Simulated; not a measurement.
# GaH5O3Se: single points with varied inputs

Aim: run GaH5O3Se under a spread of inputs, and see what each costs and gives.

The runs use an electronic-structure code, Gaussian basis; the settings change from run to run.

## Step 1: The molecule

The structure was relaxed beforehand with PBE0-D4 in a triple-zeta def2 set.

10 atoms, charge 0, spin multiplicity 1.

Atoms are counted from 1 here; the program's logs count them from 0.

Bond lengths: O1–Ga2 2.121 Å, O1–H6 0.971 Å, O1–H10 0.965 Å, Ga2–O3 1.789 Å, Ga2–O4 1.812 Å, Ga2–Se5 2.356 Å, O3–H7 0.958 Å, O4–H8 0.959 Å, Se5–H9 1.469 Å. Angles: Ga2–O1–H6 95.3°, Ga2–O1–H10 107.8°, H6–O1–H10 107.3°, O1–Ga2–O3 106.0°, O1–Ga2–O4 85.1°, O1–Ga2–Se5 99.1°, O3–Ga2–O4 115.7°, O3–Ga2–Se5 121.8°, O4–Ga2–Se5 118.0°, Ga2–O3–H7 114.1°, Ga2–O4–H8 113.5°, Ga2–Se5–H9 90.3°.

Coordinates:

```
O    -0.83983    0.55844   -1.36546
Ga    0.39477   -0.29432    0.13398
O     1.36324   -1.55758   -0.68351
O    -1.16090   -0.85275    0.87718
Se    1.37770    1.67606    0.97205
H    -1.67563    0.25235   -0.97821
H     2.29819   -1.35613   -0.74454
H    -1.17205   -1.78921    1.08335
H     0.30709    1.79411    1.97056
H    -0.80958    1.51795   -1.26260
```

## Step 2: wPBEh/def2-TZVPP

File in.yaml:

```yaml
crystal:
  periodic: [false, false, false]
  atoms:
    - {symbol: O, position_ang: [-0.839826, 0.558438, -1.365463]}
    - {symbol: Ga, position_ang: [0.394769, -0.294322, 0.133982]}
    - {symbol: O, position_ang: [1.363243, -1.557585, -0.683505]}
    - {symbol: O, position_ang: [-1.160900, -0.852750, 0.877181]}
    - {symbol: Se, position_ang: [1.377696, 1.676059, 0.972052]}
    - {symbol: H, position_ang: [-1.675635, 0.252349, -0.978211]}
    - {symbol: H, position_ang: [2.298193, -1.356132, -0.744542]}
    - {symbol: H, position_ang: [-1.172054, -1.789210, 1.083349]}
    - {symbol: H, position_ang: [0.307093, 1.794106, 1.970556]}
    - {symbol: H, position_ang: [-0.809580, 1.517945, -1.262598]}
basis:
  gaussian: {orbitals: def2-TZVPP}
hamiltonian: {xc: {name: wPBEh}}
output: {forces: true}
```

The run is started by

```console
$ dft run in.yaml --threads 4 --pin off --events-out ev --progress --plain --max-ram 11315MiB
```

Output (excerpt; [...] marks lines left out):

```text
Functional definition: wPBEh
  name "wPBEh"
  cite "Heyd, Scuseria & Ernzerhof, J. Chem. Phys. 118, 8207 (2003) doi:10.1063/1.1564060"
  cite "Krukau, Vydrov, Izmaylov & Scuseria, J. Chem. Phys. 125, 224106 (2006) doi:10.1063/1.2404663"
  cite "Heyd & Scuseria, J. Chem. Phys. 120, 7274 (2004) doi:10.1063/1.1668634"
  cite "Ernzerhof & Perdew, J. Chem. Phys. 109, 3313 (1998) doi:10.1063/1.476928"
  cite "Perdew, Burke & Ernzerhof, Phys. Rev. Lett. 77, 3865 (1996) doi:10.1103/PhysRevLett.77.3865"
  parent pbe
[...]
1573 factors; their error is unknown
113 factors; integrals over basis functions are off by at most 3.9e-7 eV
[...]
mean field -123935.59813941 eV, -4554.5492250577 hartree, gradient 4.2e-5 eV, S^2 0.000000; 0 other end points of the search recorded, 0 dependent functions left out
[...]
reference -123935.59818034 eV, -4554.5492265619 hartree; 47, 47 occupied and 212, 212 virtual orbitals, 1573 factors
Total energy: -123935.59818034 eV, -4554.5492265619 hartree
Atom 0 at    -0.839826     0.558438    -1.365463 Å, force    -0.083823     0.057285     0.027918 eV/Å
Atom 1 at     0.394769    -0.294322     0.133982 Å, force     0.016468     0.028565     0.022346 eV/Å
Atom 2 at     1.363243    -1.557585    -0.683505 Å, force     0.121179    -0.000136    -0.027395 eV/Å
Atom 3 at    -1.160900    -0.852750     0.877181 Å, force    -0.023212    -0.124116     0.023091 eV/Å
Atom 4 at     1.377696     1.676059     0.972052 Å, force     0.023408     0.024897     0.013406 eV/Å
Atom 5 at    -1.675635     0.252349    -0.978211 Å, force     0.077739     0.051521    -0.042395 eV/Å
Atom 6 at     2.298193    -1.356132    -0.744542 Å, force    -0.092661    -0.035185    -0.002223 eV/Å
Atom 7 at    -1.172054    -1.789210     1.083349 Å, force    -0.013994     0.095028    -0.011653 eV/Å
Atom 8 at     0.307093     1.794106     1.970556 Å, force    -0.003774     0.006958     0.010498 eV/Å
Atom 9 at    -0.809580     1.517945    -1.262598 Å, force    -0.021331    -0.104816    -0.013593 eV/Å
Dipole moment:    -0.301592     0.253481    -0.159489 e Å
```

Wall time 2.6 s (4 threads of AMD EPYC 9R45, shared host); peak memory 1 GiB.

Largest force 0.128 eV/Å, dipole 2.04 D.

## Step 3: PBEsol/def2-mTZVPP

Set apart from the defaults: charge +1, multiplicity 2, atoms shaken by 0.03 Å, D3(BJ) with three-body dispersion.

File in.yaml:

```yaml
crystal:
  periodic: [false, false, false]
  atoms:
    - {symbol: O, position_ang: [-0.822152, 0.585040, -1.334367]}
    - {symbol: Ga, position_ang: [0.391754, -0.238672, 0.129336]}
    - {symbol: O, position_ang: [1.325516, -1.554668, -0.692469]}
    - {symbol: O, position_ang: [-1.126926, -0.874700, 0.829378]}
    - {symbol: Se, position_ang: [1.351067, 1.657030, 0.983289]}
    - {symbol: H, position_ang: [-1.692831, 0.288037, -0.971432]}
    - {symbol: H, position_ang: [2.289201, -1.341723, -0.774122]}
    - {symbol: H, position_ang: [-1.183253, -1.771070, 1.064113]}
    - {symbol: H, position_ang: [0.319216, 1.782968, 1.954124]}
    - {symbol: H, position_ang: [-0.870755, 1.504469, -1.209868]}
basis:
  gaussian: {orbitals: def2-mTZVPP}
total_charge: 1
magnetization: {spin_polarized: true, initial_magnetization: 1}
hamiltonian: {xc: {name: PBEsol}, dispersion: d3bjatm}
output: {forces: true}
```

The command is unchanged.

Output (excerpt; [...] marks lines left out):

```text
Functional definition: PBEsol
  name "PBEsol"
  cite "Perdew et al., Phys. Rev. Lett. 100, 136406 (2008) doi:10.1103/PhysRevLett.100.136406"
  cite "Perdew, Burke & Ernzerhof, Phys. Rev. Lett. 77, 3865 (1996) doi:10.1103/PhysRevLett.77.3865"
  parent pbesol
[...]
1488 factors; their error is unknown
[...]
mean field -123819.16771971 eV, -4550.2704860530 hartree, gradient 3.2e-5 eV, S^2 0.752252; 6 other end points of the search recorded, 0 dependent functions left out
[...]
reference -123819.16775619 eV, -4550.2704873937 hartree; 47, 46 occupied and 122, 123 virtual orbitals, 1488 factors
Total energy: -123819.26121147 eV, -4550.2739218119 hartree
Atom 0 at    -0.822152     0.585040    -1.334367 Å, force    -0.047130    -2.515456     0.130379 eV/Å
Atom 1 at     0.391754    -0.238672     0.129336 Å, force    -0.610398    -1.215599    -1.013864 eV/Å
Atom 2 at     1.325516    -1.554668    -0.692469 Å, force     0.781702     0.472232     0.069378 eV/Å
Atom 3 at    -1.126926    -0.874700     0.829378 Å, force    -0.303696     2.613587    -0.305880 eV/Å
Atom 4 at     1.351067     1.657030     0.983289 Å, force     1.811441     0.843224    -0.400062 eV/Å
Atom 5 at    -1.692831     0.288037    -0.971432 Å, force    -0.032935    -0.421454    -0.171288 eV/Å
Atom 6 at     2.289201    -1.341723    -0.774122 Å, force    -0.398061    -0.336701    -0.082986 eV/Å
Atom 7 at    -1.183253    -1.771070     1.064113 Å, force    -0.091173    -2.650963     0.776167 eV/Å
Atom 8 at     0.319216     1.782968     1.954124 Å, force    -1.132726     0.147922     1.066877 eV/Å
Atom 9 at    -0.870755     1.504469    -1.209868 Å, force     0.022975     3.063208    -0.068721 eV/Å
Dipole moment:    -0.166203     0.454284     0.039851 e Å
```

Run time: 4.8 s. Hardware: 4 threads of AMD EPYC 9R45, shared host; peak memory 0.54 GiB.

Largest force 3.064 eV/Å, ⟨S²⟩ 0.752.

## Step 4: B3LYP/ANO-RCC-VTZP

Options: density fitting with cc-pVTZ-jkfit, finite nuclei, D3(BJ) with three-body dispersion.

File in.yaml:

```yaml
crystal:
  periodic: [false, false, false]
  atoms:
    - {symbol: O, position_ang: [-0.839826, 0.558438, -1.365463]}
    - {symbol: Ga, position_ang: [0.394769, -0.294322, 0.133982]}
    - {symbol: O, position_ang: [1.363243, -1.557585, -0.683505]}
    - {symbol: O, position_ang: [-1.160900, -0.852750, 0.877181]}
    - {symbol: Se, position_ang: [1.377696, 1.676059, 0.972052]}
    - {symbol: H, position_ang: [-1.675635, 0.252349, -0.978211]}
    - {symbol: H, position_ang: [2.298193, -1.356132, -0.744542]}
    - {symbol: H, position_ang: [-1.172054, -1.789210, 1.083349]}
    - {symbol: H, position_ang: [0.307093, 1.794106, 1.970556]}
    - {symbol: H, position_ang: [-0.809580, 1.517945, -1.262598]}
basis:
  gaussian: {orbitals: ANO-RCC-VTZP, fitting: {mean_field: cc-pVTZ-jkfit}, nuclear_model: gaussian}
hamiltonian: {xc: {name: B3LYP}, dispersion: d3bjatm}
output: {forces: true}
```

The command is unchanged.

Output (excerpt; [...] marks lines left out):

```text
Functional definition: B3LYP
  name "B3LYP"
  cite "Stephens, Devlin, Chabalowski & Frisch, J. Phys. Chem. 98, 11623 (1994) doi:10.1021/j100096a001"
  cite "Becke, Phys. Rev. A 38, 3098 (1988) doi:10.1103/PhysRevA.38.3098"
  cite "Lee, Yang & Parr, Phys. Rev. B 37, 785 (1988) doi:10.1103/PhysRevB.37.785"
  cite "Vosko, Wilk & Nusair, Can. J. Phys. 58, 1200 (1980) doi:10.1139/p80-159"
[...]
801 factors; integrals over basis functions are off by at most 4.5e-1 eV
[...]
mean field -125252.12048058 eV, -4602.9305287249 hartree, gradient 4.1e-5 eV, S^2 0.000000; 0 other end points of the search recorded, 0 dependent functions left out
[...]
reference -125252.12082942 eV, -4602.9305415444 hartree; 47, 47 occupied and 199, 199 virtual orbitals, 801 factors
Total energy: -125252.49921679 eV, -4602.9444470237 hartree
Relativity: scalar
Atom 0 at    -0.839826     0.558438    -1.365463 Å, force    -0.074125     0.025887    -0.111691 eV/Å
Atom 1 at     0.394769    -0.294322     0.133982 Å, force     0.160738     0.056562     0.154697 eV/Å
Atom 2 at     1.363243    -1.557585    -0.683505 Å, force     0.002238    -0.118708    -0.077835 eV/Å
Atom 3 at    -1.160900    -0.852750     0.877181 Å, force    -0.103506    -0.028827     0.027853 eV/Å
Atom 4 at     1.377696     1.676059     0.972052 Å, force     0.060072     0.065705     0.016260 eV/Å
Atom 5 at    -1.675635     0.252349    -0.978211 Å, force    -0.053416     0.019228    -0.027791 eV/Å
Atom 6 at     2.298193    -1.356132    -0.744542 Å, force     0.069688    -0.001256    -0.010123 eV/Å
Atom 7 at    -1.172054    -1.789210     1.083349 Å, force    -0.025152    -0.065299     0.032675 eV/Å
Atom 8 at     0.307093     1.794106     1.970556 Å, force    -0.019071     0.005987     0.017288 eV/Å
Atom 9 at    -0.809580     1.517945    -1.262598 Å, force    -0.017468     0.040722    -0.021334 eV/Å
Dipole moment:    -0.250690     0.297427    -0.151911 e Å
```

Run time: 3 s. Hardware: 4 threads of AMD EPYC 9R45, shared host; peak memory 0.74 GiB.

Largest force 0.230 eV/Å, dipole 2.01 D.

## Step 5: revPBE0/aug-pcseg-2

This run has a grid of angular degree 47, D3(BJ) dispersion.

in.yaml: that of step 4 with these lines changed.

```diff
@@ -14,4 +14,3 @@
 basis:
-  gaussian: {orbitals: ANO-RCC-VTZP, fitting: {mean_field: cc-pVTZ-jkfit}, nuclear_model: gaussian}
-hamiltonian: {xc: {name: B3LYP}, dispersion: d3bjatm}
-output: {forces: true}
+  gaussian: {orbitals: aug-pcseg-2, final_grid: {core_spheres: 20, valence_spheres: 16, degree: 47}}
+hamiltonian: {xc: {name: revPBE0}, dispersion: d3bj}
```

Launched as before.

Output (excerpt; [...] marks lines left out):

```text
Functional definition: revPBE0
  name "revPBE0"
  cite "Zhang & Yang, Phys. Rev. Lett. 80, 890 (1998) doi:10.1103/PhysRevLett.80.890"
  cite "Adamo & Barone, J. Chem. Phys. 110, 6158 (1999) doi:10.1063/1.478522"
  cite "Perdew, Burke & Ernzerhof, Phys. Rev. Lett. 77, 3865 (1996) doi:10.1103/PhysRevLett.77.3865"
[...]
1825 factors; their error is unknown
[...]
mean field -123947.18176291 eV, -4554.9749153696 hartree, gradient 6.5e-5 eV, S^2 0.000000; 0 other end points of the search recorded, 0 dependent functions left out
reference -123947.18183368 eV, -4554.9749179704 hartree; 47, 47 occupied and 324, 324 virtual orbitals, 1825 factors
Total energy: -123947.60866459 eV, -4554.9906037169 hartree
```

It took 5 s on 4 threads of AMD EPYC 9R45, shared host; peak memory 1.3 GiB.

## Step 6: wB97X/6-31G*

Set apart from the defaults: atoms shaken by 0.03 Å, density fitting with cc-pVTZ-jkfit.

File in.yaml:

```yaml
crystal:
  periodic: [false, false, false]
  atoms:
    - {symbol: O, position_ang: [-0.875361, 0.568678, -1.356176]}
    - {symbol: Ga, position_ang: [0.393628, -0.284961, 0.172839]}
    - {symbol: O, position_ang: [1.308449, -1.498208, -0.662524]}
    - {symbol: O, position_ang: [-1.142357, -0.898899, 0.878254]}
    - {symbol: Se, position_ang: [1.369075, 1.601104, 0.994296]}
    - {symbol: H, position_ang: [-1.720091, 0.267439, -0.999661]}
    - {symbol: H, position_ang: [2.312083, -1.332112, -0.662189]}
    - {symbol: H, position_ang: [-1.185645, -1.778878, 1.073965]}
    - {symbol: H, position_ang: [0.323200, 1.800567, 1.930765]}
    - {symbol: H, position_ang: [-0.841412, 1.510428, -1.314802]}
basis:
  gaussian: {orbitals: "6-31G*", fitting: {mean_field: cc-pVTZ-jkfit}}
hamiltonian: {xc: {name: wB97X}}
output: {forces: true}
```

Launched as before.

Output (excerpt; [...] marks lines left out):

```text
Functional definition: wB97X
  name "wB97X"
  cite "Chai & Head-Gordon, J. Chem. Phys. 128, 084106 (2008) doi:10.1063/1.2834918"
  cite "Becke, J. Chem. Phys. 107, 8554 (1997) doi:10.1063/1.475007"
[...]
  # The coefficients of nought are those of the uniform gas.
[...]
      + exact_x_lr(omega)
[...]
      + integral(e_c_pw_opposite_spin*poly(b97_u_opposite, 1, cos1, cos2, cos3, cos4))
801 factors; integrals over basis functions are off by at most 3.6e-2 eV
801 factors; integrals over basis functions are off by at most 1.7e-6 eV
[...]
mean field -123937.81376738 eV, -4554.6306478837 hartree, gradient 4.5e-5 eV, S^2 0.000000; 0 other end points of the search recorded, 0 dependent functions left out
[...]
reference -123937.81372168 eV, -4554.6306462042 hartree; 47, 47 occupied and 78, 78 virtual orbitals, 801 factors
Total energy: -123937.81372168 eV, -4554.6306462042 hartree
Atom 0 at    -0.875361     0.568678    -1.356176 Å, force     0.441459    -1.383194    -0.241168 eV/Å
Atom 1 at     0.393628    -0.284961     0.172839 Å, force    -1.126052     0.249177     0.223672 eV/Å
Atom 2 at     1.308449    -1.498208    -0.662524 Å, force     3.345736    -0.820700    -0.817743 eV/Å
Atom 3 at    -1.142357    -0.898899     0.878254 Å, force    -0.311709     3.990508    -0.683442 eV/Å
Atom 4 at     1.369075     1.601104     0.994296 Å, force     1.421480     0.682149    -0.521596 eV/Å
Atom 5 at    -1.720091     0.267439    -0.999661 Å, force    -0.319912    -0.052445     0.213718 eV/Å
Atom 6 at     2.312083    -1.332112    -0.662189 Å, force    -2.347012    -0.391857    -0.026331 eV/Å
Atom 7 at    -1.185645    -1.778878     1.073965 Å, force    -0.011153    -3.847457     0.808263 eV/Å
Atom 8 at     0.323200     1.800567     1.930765 Å, force    -1.020995     0.169396     0.931445 eV/Å
Atom 9 at    -0.841412     1.510428    -1.314802 Å, force    -0.071844     1.404424     0.113182 eV/Å
Dipole moment:    -0.299189     0.286044    -0.122403 e Å
```

Run time: 1.5 s. Hardware: 4 threads of AMD EPYC 9R45, shared host; peak memory 0.52 GiB.

Largest force 4.061 eV/Å, dipole 2.07 D.

[end of part 1 of 2]
